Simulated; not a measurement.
# CHGeP (quintet): one geometry, many settings, part 2 of 2

Gaussian basis; the settings change from run to run.

### Step 7. CCSDTQ on ROHF/STO-3G

in.yaml

```yaml
crystal:
  periodic: [false, false, false]
  atoms:
    - {symbol: Ge, position_ang: [-0.000006, -0.362480, 1.077720]}
    - {symbol: C, position_ang: [0.000045, -0.223453, -0.743263]}
    - {symbol: P, position_ang: [-0.000013, -0.304738, -2.310287]}
    - {symbol: H, position_ang: [-0.000027, 0.890671, 1.975829]}
basis:
  gaussian: {orbitals: STO-3G}
magnetization: {spin_polarized: false, initial_magnetization: 4}
correlation: {method: ccsdtq, electrons: outside_noble_gas, diis_vectors: 2}
```

The run is started by

```sh
> dft run in.yaml --threads 1 --pin off --events-out ev --progress --plain --max-ram 2393MiB
```

The program printed:

```text
Functional definition: HF
  name "HF"
  cite "Fock, Z. Phys. 61, 126 (1930) doi:10.1007/BF01340294"
  parent pbe
  exchange = exact_x
  correlation = 0
492 factors; integrals over basis functions are off by at most 3.7e-8 eV
mean field evaluation 1: about -66024.3567 eV, gradient 7.9e0 eV
mean field evaluation 2: about -66024.3957 eV, gradient 7.9e0 eV
mean field evaluation 4: about -66025.5576 eV, gradient 1.4e0 eV
mean field evaluation 8: about -66025.6189 eV, gradient 8.1e-3 eV
mean field evaluation 16: about -66025.4722 eV, gradient 6.2e-1 eV
mean field evaluation 32: about -66025.0007 eV, gradient 9.6e-3 eV
mean field evaluation 64: about -66024.8830 eV, gradient 8.0e-3 eV
mean field evaluation 96: about -66021.0882 eV, gradient 5.3e-4 eV
mean field evaluation 128: about -66020.0612 eV, gradient 7.4e-2 eV
mean field evaluation 160: about -66025.0008 eV, gradient 8.5e-1 eV
mean field evaluation 192: about -66024.1036 eV, gradient 1.3e-2 eV
mean field evaluation 224: about -66021.0882 eV, gradient 6.3e-3 eV
mean field -66025.61889851 eV, -2426.3967407483 hartree, gradient 7.1e-6 eV, S^2 6.000000; 10 other end points of the search recorded, 0 dependent functions left out
mean field evaluation 256: about -66023.2271 eV, gradient 9.3e0 eV
mean field evaluation 288: about -66024.9469 eV, gradient 7.1e-2 eV
determinant -66025.61889851 eV, -2426.3967407483 hartree, with singles and doubles -66029.25861689 eV, -2426.5304979316 hartree
determinant -66025.00074070 eV, -2426.3740238677 hartree, with singles and doubles -66028.69833159 eV, -2426.5099078266 hartree
determinant -66024.88297690 eV, -2426.3696961282 hartree, with singles and doubles -66027.95355018 eV, -2426.4825376149 hartree
determinant -66024.10355632 eV, -2426.3410529501 hartree, with singles and doubles -66027.19033459 eV, -2426.4544899592 hartree
determinant -66022.29688997 eV, -2426.2746591862 hartree, with singles and doubles -66026.39868687 eV, -2426.4253974419 hartree
20 core orbitals not correlated, not the lowest: weight in the atoms' cores, before any rotation towards them, 0.866 or more for the frozen orbitals, at most 0.193 for the correlated occupied ones
reference -66025.61889851 eV, -2426.3967407483 hartree; 9, 5 occupied and 4, 8 virtual orbitals, 492 factors
second order -2.47221069 eV of doubles, -0.05322162 eV of singles
cycle   1  -3.00528882 eV  change   -4.8e-1 eV  update   8.1e-2
cycle   2  -3.37887564 eV  change   -3.7e-1 eV  update   4.9e-2
cycle   3  -3.46957951 eV  change   -9.1e-2 eV  update   3.5e-2
cycle   4  -3.54590751 eV  change   -7.6e-2 eV  update   3.0e-2
cycle   5  -3.65727956 eV  change   -1.1e-1 eV  update   2.7e-2
cycle   6  -3.73895533 eV  change   -8.2e-2 eV  update   2.3e-2
cycle   7  -3.80162462 eV  change   -6.3e-2 eV  update   1.8e-2
cycle   8  -3.85393423 eV  change   -5.2e-2 eV  update   1.5e-2
cycle   9  -3.87886998 eV  change   -2.5e-2 eV  update   1.1e-2
cycle  10  -3.90247215 eV  change   -2.4e-2 eV  update   9.1e-3
cycle  11  -3.91607475 eV  change   -1.4e-2 eV  update   7.1e-3
cycle  12  -3.92144712 eV  change   -5.4e-3 eV  update   5.6e-3
cycle  13  -3.92442271 eV  change   -3.0e-3 eV  update   4.6e-3
cycle  14  -3.92471817 eV  change   -3.0e-4 eV  update   3.9e-3
cycle  15  -3.92285582 eV  change    1.9e-3 eV  update   3.3e-3
cycle  16  -3.91969780 eV  change    3.2e-3 eV  update   2.9e-3
cycle  17  -3.91628068 eV  change    3.4e-3 eV  update   2.7e-3
cycle  18  -3.91262290 eV  change    3.7e-3 eV  update   2.3e-3
cycle  19  -3.90698320 eV  change    5.6e-3 eV  update   2.1e-3
cycle  20  -3.90247436 eV  change    4.5e-3 eV  update   1.8e-3
cycle  21  -3.89849293 eV  change    4.0e-3 eV  update   1.5e-3
cycle  22  -3.89444372 eV  change    4.0e-3 eV  update   1.3e-3
cycle  23  -3.89208346 eV  change    2.4e-3 eV  update   1.0e-3
cycle  24  -3.89084805 eV  change    1.2e-3 eV  update   8.1e-4
cycle  25  -3.88993006 eV  change    9.2e-4 eV  update   6.9e-4
cycle  26  -3.88976298 eV  change    1.7e-4 eV  update   5.7e-4
cycle  27  -3.88990777 eV  change   -1.4e-4 eV  update   4.7e-4
cycle  28  -3.89022831 eV  change   -3.2e-4 eV  update   4.3e-4
cycle  29  -3.89058301 eV  change   -3.5e-4 eV  update   3.8e-4
cycle  30  -3.89107549 eV  change   -4.9e-4 eV  update   3.4e-4
cycle  31  -3.89177589 eV  change   -7.0e-4 eV  update   3.1e-4
cycle  32  -3.89238792 eV  change   -6.1e-4 eV  update   2.7e-4
cycle  33  -3.89306528 eV  change   -6.8e-4 eV  update   2.4e-4
cycle  34  -3.89380132 eV  change   -7.4e-4 eV  update   2.1e-4
cycle  35  -3.89421971 eV  change   -4.2e-4 eV  update   1.7e-4
cycle  36  -3.89453752 eV  change   -3.2e-4 eV  update   1.3e-4
cycle  37  -3.89473685 eV  change   -2.0e-4 eV  update   1.1e-4
cycle  38  -3.89479147 eV  change   -5.5e-5 eV  update   9.3e-5
cycle  39  -3.89479391 eV  change   -2.4e-6 eV  update   7.9e-5
cycle  40  -3.89476412 eV  change    3.0e-5 eV  update   7.0e-5
cycle  41  -3.89470979 eV  change    5.4e-5 eV  update   6.2e-5
cycle  42  -3.89462941 eV  change    8.0e-5 eV  update   5.7e-5
cycle  43  -3.89452397 eV  change    1.1e-4 eV  update   5.2e-5
cycle  44  -3.89442968 eV  change    9.4e-5 eV  update   4.5e-5
cycle  45  -3.89430277 eV  change    1.3e-4 eV  update   4.0e-5
cycle  46  -3.89418826 eV  change    1.1e-4 eV  update   3.5e-5
cycle  47  -3.89410892 eV  change    7.9e-5 eV  update   2.8e-5
cycle  48  -3.89404737 eV  change    6.2e-5 eV  update   2.3e-5
cycle  49  -3.89401154 eV  change    3.6e-5 eV  update   1.9e-5
cycle  50  -3.89400023 eV  change    1.1e-5 eV  update   1.6e-5
cycle  51  -3.89399606 eV  change    4.2e-6 eV  update   1.3e-5
cycle  52  -3.89399972 eV  change   -3.7e-6 eV  update   1.2e-5
cycle  53  -3.89400804 eV  change   -8.3e-6 eV  update   1.0e-5
cycle  54  -3.89402567 eV  change   -1.8e-5 eV  update   9.4e-6
cycle  55  -3.89404161 eV  change   -1.6e-5 eV  update   8.9e-6
cycle  56  -3.89405473 eV  change   -1.3e-5 eV  update   7.4e-6
cycle  57  -3.89408192 eV  change   -2.7e-5 eV  update   6.6e-6
cycle  58  -3.89409844 eV  change   -1.7e-5 eV  update   5.7e-6
cycle  59  -3.89410827 eV  change   -9.8e-6 eV  update   4.4e-6
cycle  60  -3.89412265 eV  change   -1.4e-5 eV  update   3.7e-6
cycle  61  -3.89412599 eV  change   -3.3e-6 eV  update   2.9e-6
cycle  62  -3.89412569 eV  change    3.0e-7 eV  update   2.4e-6
cycle  63  -3.89412610 eV  change   -4.1e-7 eV  update   2.2e-6
cycle  64  -3.89412461 eV  change    1.5e-6 eV  update   1.8e-6
cycle  65  -3.89412248 eV  change    2.1e-6 eV  update   1.4e-6
cycle  66  -3.89411927 eV  change    3.2e-6 eV  update   1.2e-6
cycle  67  -3.89411791 eV  change    1.4e-6 eV  update   1.1e-6
cycle  68  -3.89411351 eV  change    4.4e-6 eV  update   9.7e-7
cycle  69  -3.89410990 eV  change    3.6e-6 eV  update   7.5e-7
cycle  70  -3.89411022 eV  change   -3.1e-7 eV  update   5.3e-7
Total energy: -66029.51300873 eV, -2426.5398466592 hartree
```

Wall time 1.7 min (1 thread of Arm Neoverse N1, shared host).

From the report: correlation -3.8941 eV; T1 0.024; largest double amplitude 0.43.

### Step 8. The runs in one table

```
                             level         correlated  functions  energy (eV)     time
CASSCF(6,6)/6-31G (relativity set)                            53  -67269.0700      7 s
                NEVPT2(4,7)/STO-3G  outside noble gas         33  -66027.9049    3.2 s
                        HF/cc-pVDZ                            64  -66785.2829      8 s
           CCSD(T) on ROHF/cc-pVDZ  outside noble gas         64  -66793.6675     92 s
              CCSD on ROHF/cc-pVDZ  outside noble gas         64  -66793.3256    4.2 s
             CCSDTQ on ROHF/STO-3G  outside noble gas         33  -66029.5130  1.7 min
```

### Step 9. What came out

This closing draws on all 2 parts.

| quantity | value |
| --- | --- |
| runs | 6 |
| quickest | NEVPT2(4,7)/STO-3G, 3.2 s |
| slowest | CCSDTQ on ROHF/STO-3G, 1.7 min |

What this shows: Total energies in different bases, with other cores or another treatment of relativity can't be set against each other. CCSDTQ on ROHF/STO-3G took 33 times as long as NEVPT2(4,7)/STO-3G; the jobs differ in more than the method.
